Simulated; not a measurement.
# NaSe+ (triplet): one geometry, many settings

What do other methods and options give for NaSe+ (triplet) at this geometry, and how long do they take?

Method: the settings change from run to run; program: unnamed code, Gaussian basis.

21 further runs of the same task are left out: 10 for a known fault of the program, 5 that didn't finish, 6 set aside as unsound or not needed. Runs told in other sessions of the task aren't counted.

**1. The geometry**

The geometry is a PBE0/def2-TZVP stationary point (not a proven minimum) of the parent state, kept for this charge and spin. No spin-orbit coupling is included. The filled d shell of Se may be among the frozen orbitals whatever the setting's name suggests.

2 atoms, charge 1, spin multiplicity 3.

Atoms are counted from 1 here; the program's logs count them from 0.

Bond lengths: Se1–Na2 2.604 Å.

Geometry (Å):

```xyz
2
NaSe
Se    0.00000    0.00000    0.00000
Na    0.00000    0.00000    2.60400
```

**2. MP2 on UHF/aug-cc-pVDZ**

The input, in.yaml:

```yaml
crystal:
  periodic: [false, false, false]
  atoms:
    - {symbol: Se, position_ang: [0.000000, 0.000000, 0.000000]}
    - {symbol: Na, position_ang: [0.000000, 0.000000, 2.604000]}
basis:
  gaussian: {orbitals: aug-cc-pVDZ}
total_charge: 1
magnetization: {spin_polarized: true, initial_magnetization: 2}
correlation: {method: mp2, electrons: valence}
output: {forces: true}
```

Run with:

```bash
$ dft run in.yaml --threads 1 --pin off --events-out ev --progress --plain --max-ram 2393MiB
```

The log of the run:

```text
Functional definition: HF
  name "HF"
  cite "Fock, Z. Phys. 61, 126 (1930) doi:10.1007/BF01340294"
  parent pbe
  exchange = exact_x
  correlation = 0
662 factors; integrals over basis functions are off by at most 5.9e-4 eV
mean field evaluation 1: about -69701.0167 eV, gradient 9.1e0 eV
mean field evaluation 2: about -69701.0213 eV, gradient 9.1e0 eV
mean field evaluation 4: about -69701.4903 eV, gradient 5.8e-1 eV
mean field evaluation 8: about -69701.4944 eV, gradient 4.7e-4 eV
mean field evaluation 16: about -69700.8920 eV, gradient 3.4e-3 eV
mean field evaluation 32: about -69701.3841 eV, gradient 1.0e0 eV
mean field -69701.49443003 eV, -2561.4826749336 hartree, gradient 2.5e-6 eV, S^2 2.009031; 9 other end points of the search recorded, 0 dependent functions left out
10 core orbitals not correlated: weight in the atoms' cores, before any rotation towards them, 1.000 or more for the frozen orbitals, at most 0.000 for the correlated occupied ones
reference -69701.49443003 eV, -2561.4826749336 hartree; 13, 11 occupied and 40, 42 virtual orbitals, 662 factors
second order -2.56215303 eV of doubles, -0.00000000 eV of singles
the calculation of the forces begins
Total energy: -69704.05658305 eV, -2561.5768323207 hartree
Atom 0 at     0.000000     0.000000     0.000000 Å, force     0.000000    -0.000000    -1.326766 eV/Å
Atom 1 at     0.000000     0.000000     2.604000 Å, force    -0.000000     0.000000     1.326766 eV/Å
Dipole moment:     0.000000    -0.000000     1.562243 e Å
```

Run time: 3.4 s. Hardware: 1 thread of AMD EPYC 7B13, shared host.

From the report: ⟨S²⟩ of the determinant 2.009 (pure triplet: 2.00).

**3. CCSD on UHF/cc-pVDZ**

The input, in.yaml:

```yaml
crystal:
  periodic: [false, false, false]
  atoms:
    - {symbol: Se, position_ang: [0.000000, 0.000000, 0.000000]}
    - {symbol: Na, position_ang: [0.000000, 0.000000, 2.604000]}
basis:
  gaussian: {orbitals: cc-pVDZ}
total_charge: 1
magnetization: {spin_polarized: true, initial_magnetization: 2}
correlation: {method: ccsd, electrons: outside_noble_gas}
```

Same command.

The log of the run (excerpt; [...] marks lines left out):

```text
Functional definition: HF
  name "HF"
  cite "Fock, Z. Phys. 61, 126 (1930) doi:10.1007/BF01340294"
  parent pbe
[...]
496 factors; integrals over basis functions are off by at most 2.5e-4 eV
[...]
mean field -69701.39362257 eV, -2561.4789703279 hartree, gradient 3.7e-6 eV, S^2 2.007913; 8 other end points of the search recorded, 0 dependent functions left out
determinant -69701.39362257 eV, -2561.4789703279 hartree, with singles and doubles -69703.78914626 eV, -2561.5670041999 hartree
determinant -69700.81429417 eV, -2561.4576804018 hartree, with singles and doubles -69703.22972250 eV, -2561.5464457560 hartree
19 core orbitals not correlated: weight in the atoms' cores, before any rotation towards them, 1.000 or more for the frozen orbitals, at most 0.000 for the correlated occupied ones
reference -69701.39362257 eV, -2561.4789703279 hartree; 4, 2 occupied and 22, 24 virtual orbitals, 496 factors
second order -1.96750025 eV of doubles, -0.00000000 eV of singles
cycle   1  -2.39770953 eV  change   -3.2e-2 eV  update   9.7e-3
[...]
cycle   9  -2.40147093 eV  change    2.8e-7 eV  update   3.7e-6
Total energy: -69703.79509350 eV, -2561.5672227569 hartree
```

Run time: 2.3 s. Hardware: 1 thread of AMD EPYC 7B13, shared host.

From the report: ⟨S²⟩ of the determinant 2.008 (pure triplet: 2.00); correlation -2.4015 eV; T1 0.008; largest double amplitude 0.04.

**4. MP2 on ROHF/6-31G**

The input, in.yaml:

```yaml
crystal:
  periodic: [false, false, false]
  atoms:
    - {symbol: Se, position_ang: [0.000000, 0.000000, 0.000000]}
    - {symbol: Na, position_ang: [0.000000, 0.000000, 2.604000]}
basis:
  gaussian: {orbitals: 6-31G}
total_charge: 1
magnetization: {spin_polarized: false, initial_magnetization: 2}
correlation: {method: mp2, electrons: valence}
```

The command is unchanged.

The log of the run (excerpt; [...] marks lines left out):

```text
Functional definition: HF
  name "HF"
  cite "Fock, Z. Phys. 61, 126 (1930) doi:10.1007/BF01340294"
  parent pbe
[...]
385 factors; integrals over basis functions are off by at most 3.8e-4 eV
[...]
mean field -69692.23852071 eV, -2561.1425265402 hartree, gradient 1.9e-6 eV, S^2 2.000000; 9 other end points of the search recorded, 0 dependent functions left out
[...]
10 core orbitals not correlated: weight in the atoms' cores, before any rotation towards them, 1.000 or more for the frozen orbitals, at most 0.000 for the correlated occupied ones
reference -69692.23852071 eV, -2561.1425265402 hartree; 13, 11 occupied and 19, 21 virtual orbitals, 385 factors
second order -4.42199404 eV of doubles, -0.02280550 eV of singles
Total energy: -69696.68332026 eV, -2561.3058699108 hartree
```

Run time: 1.9 s. Hardware: 1 thread of AMD EPYC 7B13, shared host.

**5. BCCD(T) on UHF/cc-pVTZ**

The input, in.yaml:

```yaml
crystal:
  periodic: [false, false, false]
  atoms:
    - {symbol: Se, position_ang: [0.000000, 0.000000, 0.000000]}
    - {symbol: Na, position_ang: [0.000000, 0.000000, 2.604000]}
basis:
  gaussian: {orbitals: cc-pVTZ, point_charges: [{charge: 0.50, position_ang: [4.129, -0.350, -0.723]}]}
total_charge: 1
magnetization: {spin_polarized: true, initial_magnetization: 2}
correlation: {method: bccd_t, electrons: outside_noble_gas}
scf: {omitted_lower_state_checks: [cluster_reference]}
output: {forces: true}
```

Same command.

The log of the run (excerpt; [...] marks lines left out):

```text
Functional definition: HF
  name "HF"
  cite "Fock, Z. Phys. 61, 126 (1930) doi:10.1007/BF01340294"
  parent pbe
[...]
471 factors; integrals over basis functions are off by at most 1.0e-3 eV
[...]
mean field -69702.20092434 eV, -2561.5086381209 hartree, gradient 5.6e-6 eV, S^2 2.011044; 8 other end points of the search recorded, 0 dependent functions left out
19 core orbitals not correlated: weight in the atoms' cores, before any rotation towards them, 1.000 or more for the frozen orbitals, at most 0.000 for the correlated occupied ones
reference -69702.20092434 eV, -2561.5086381209 hartree; 4, 2 occupied and 54, 56 virtual orbitals, 471 factors
second order -2.70991673 eV of doubles, -0.00000000 eV of singles
cycle   1  -3.11271080 eV  change   -4.0e-1 eV  update   4.2e-2
[...]
cycle  16  -3.22833869 eV  change   -1.3e-7 eV  update   1.9e-7
perturbative correction -0.10257268 eV, -0.0037694763 hartree
[...]
Total energy: -69705.53183570 eV, -2561.6310468557 hartree
Atom 0 at     0.000000     0.000000     0.000000 Å, force    -0.065422     0.005546    -1.334849 eV/Å
Atom 1 at     0.000000     0.000000     2.604000 Å, force    -0.157673     0.013365     1.473351 eV/Å
Dipole moment:    -0.078301     0.006637     1.585768 e Å
Checks for a lower state left out: cluster_reference
```

Wall time 9 s (1 thread of AMD EPYC 7B13, shared host); peak memory 0.36 GiB.

From the report: ⟨S²⟩ of the determinant 2.011 (pure triplet: 2.00); correlation -3.3309 eV; largest double amplitude 0.04.

**6. CCSDT/6-31G***

The input, in.yaml:

```yaml
crystal:
  periodic: [false, false, false]
  atoms:
    - {symbol: Se, position_ang: [0.000000, 0.000000, 0.000000]}
    - {symbol: Na, position_ang: [0.000000, 0.000000, 2.604000]}
basis:
  gaussian: {orbitals: "6-31G*"}
total_charge: 1
magnetization: {spin_polarized: false, initial_magnetization: 2}
hamiltonian: {xc: {name: PBE}}
correlation: {method: ccsdt, electrons: outside_noble_gas}
```

Launched as before.

The log of the run (excerpt; [...] marks lines left out):

```text
Functional definition: PBE
  name "PBE"
  cite "Perdew, Burke & Ernzerhof, Phys. Rev. Lett. 77, 3865 (1996) doi:10.1103/PhysRevLett.77.3865"
  parent pbe
[...]
794 factors; integrals over basis functions are off by at most 2.0e-7 eV
[...]
mean field -69737.51687752 eV, -2562.8064754621 hartree, gradient 1.3e-6 eV, S^2 2.000000; 7 other end points of the search recorded, 0 dependent functions left out
[...]
19 core orbitals not correlated: weight in the atoms' cores, before any rotation towards them, 1.000 or more for the frozen orbitals, at most 0.000 for the correlated occupied ones
reference -69693.23808406 eV, -2561.1792598158 hartree; 4, 2 occupied and 31, 33 virtual orbitals, 794 factors
second order -2.06375619 eV of doubles, -0.14152704 eV of singles
cycle   1  -2.52177385 eV  change   -3.2e-1 eV  update   3.9e-2
[...]
cycle  15  -2.65184842 eV  change    2.3e-7 eV  update   2.8e-7
Total energy: -69695.88993248 eV, -2561.2767134477 hartree
```

It took 8 s on 1 thread of AMD EPYC 7B13, shared host.

From the report: correlation -2.6518 eV; T1 0.021; largest double amplitude 0.05. The orbitals are Kohn-Sham ones, so correlation energy and T1 don't compare with those on Hartree-Fock orbitals.

**7. CASSCF(16,10)/6-31G**

The input, in.yaml:

```yaml
crystal:
  periodic: [false, false, false]
  atoms:
    - {symbol: Se, position_ang: [0.000000, 0.000000, 0.000000]}
    - {symbol: Na, position_ang: [0.000000, 0.000000, 2.604000]}
basis:
  gaussian: {orbitals: 6-31G, fitting: {mean_field: def2-universal-jkfit}}
total_charge: 1
magnetization: {spin_polarized: false, initial_magnetization: 2}
correlation: {active_space: {window: {electrons: 16, orbitals: 10}, states: [{multiplicity: 3, weights: [0.5, 0.5]}], root: 0}}
```

The command is unchanged.

The log of the run (excerpt; [...] marks lines left out):

```text
Functional definition: HF
  name "HF"
  cite "Fock, Z. Phys. 61, 126 (1930) doi:10.1007/BF01340294"
  parent pbe
[...]
378 factors; integrals over basis functions are off by at most 4.9e-2 eV
[...]
mean field -69692.23515618 eV, -2561.1424028958 hartree, gradient 2.1e-6 eV, S^2 2.000000; 7 other end points of the search recorded, 0 dependent functions left out
reference -69692.23515618 eV, -2561.1424028958 hartree; 23, 21 occupied and 19, 21 virtual orbitals, 378 factors
state -69692.43134814 eV, -2561.1496128175 hartree
state -69691.89972333 eV, -2561.1300759660 hartree
[...]
Total energy: -69692.43134814 eV, -2561.1496128175 hartree
```

It took 20 s on 1 thread of AMD EPYC 7B13, shared host.

From the report: 2,025 determinants; active occupations (of the averaged states) 2.00, 2.00, 2.00, 2.00, 2.00, 2.00, 1.50, 1.50, 1.00, 0.00.

**8. The runs in one table**

| level | correlated | functions | energy (eV) | time |
| --- | --- | --- | --- | --- |
| MP2 on UHF/aug-cc-pVDZ | valence | 63 | -69704.0566 | 3.4 s |
| CCSD on UHF/cc-pVDZ | outside noble gas | 45 | -69703.7951 | 2.3 s |
| MP2 on ROHF/6-31G | valence | 42 | -69696.6833 | 1.9 s |
| BCCD(T) on UHF/cc-pVTZ (beside a point charge) | outside noble gas | 77 | -69705.5318 | 9 s |
| CCSDT/6-31G* (on PBE orbitals) | outside noble gas | 54 | -69695.8899 | 8 s |
| CASSCF(16,10)/6-31G (lowest root of an average) |  | 42 | -69692.4313 | 20 s |

**9. Results**

| quantity | value |
| --- | --- |
| runs | 6 |
| quickest | MP2 on ROHF/6-31G, 1.9 s |
| slowest | CASSCF(16,10)/6-31G (lowest root of an average), 20 s |

What this shows: Total energies in different bases, with other cores or another treatment of relativity can't be set against each other. «valence» and «outside noble gas» are the program's key words; the logs give how many orbitals each freezes, and for Ga to Kr the 3d shell needn't follow the word's plain sense. CASSCF(16,10)/6-31G (lowest root of an average) took 10 times as long as MP2 on ROHF/6-31G; the jobs differ in more than the method.
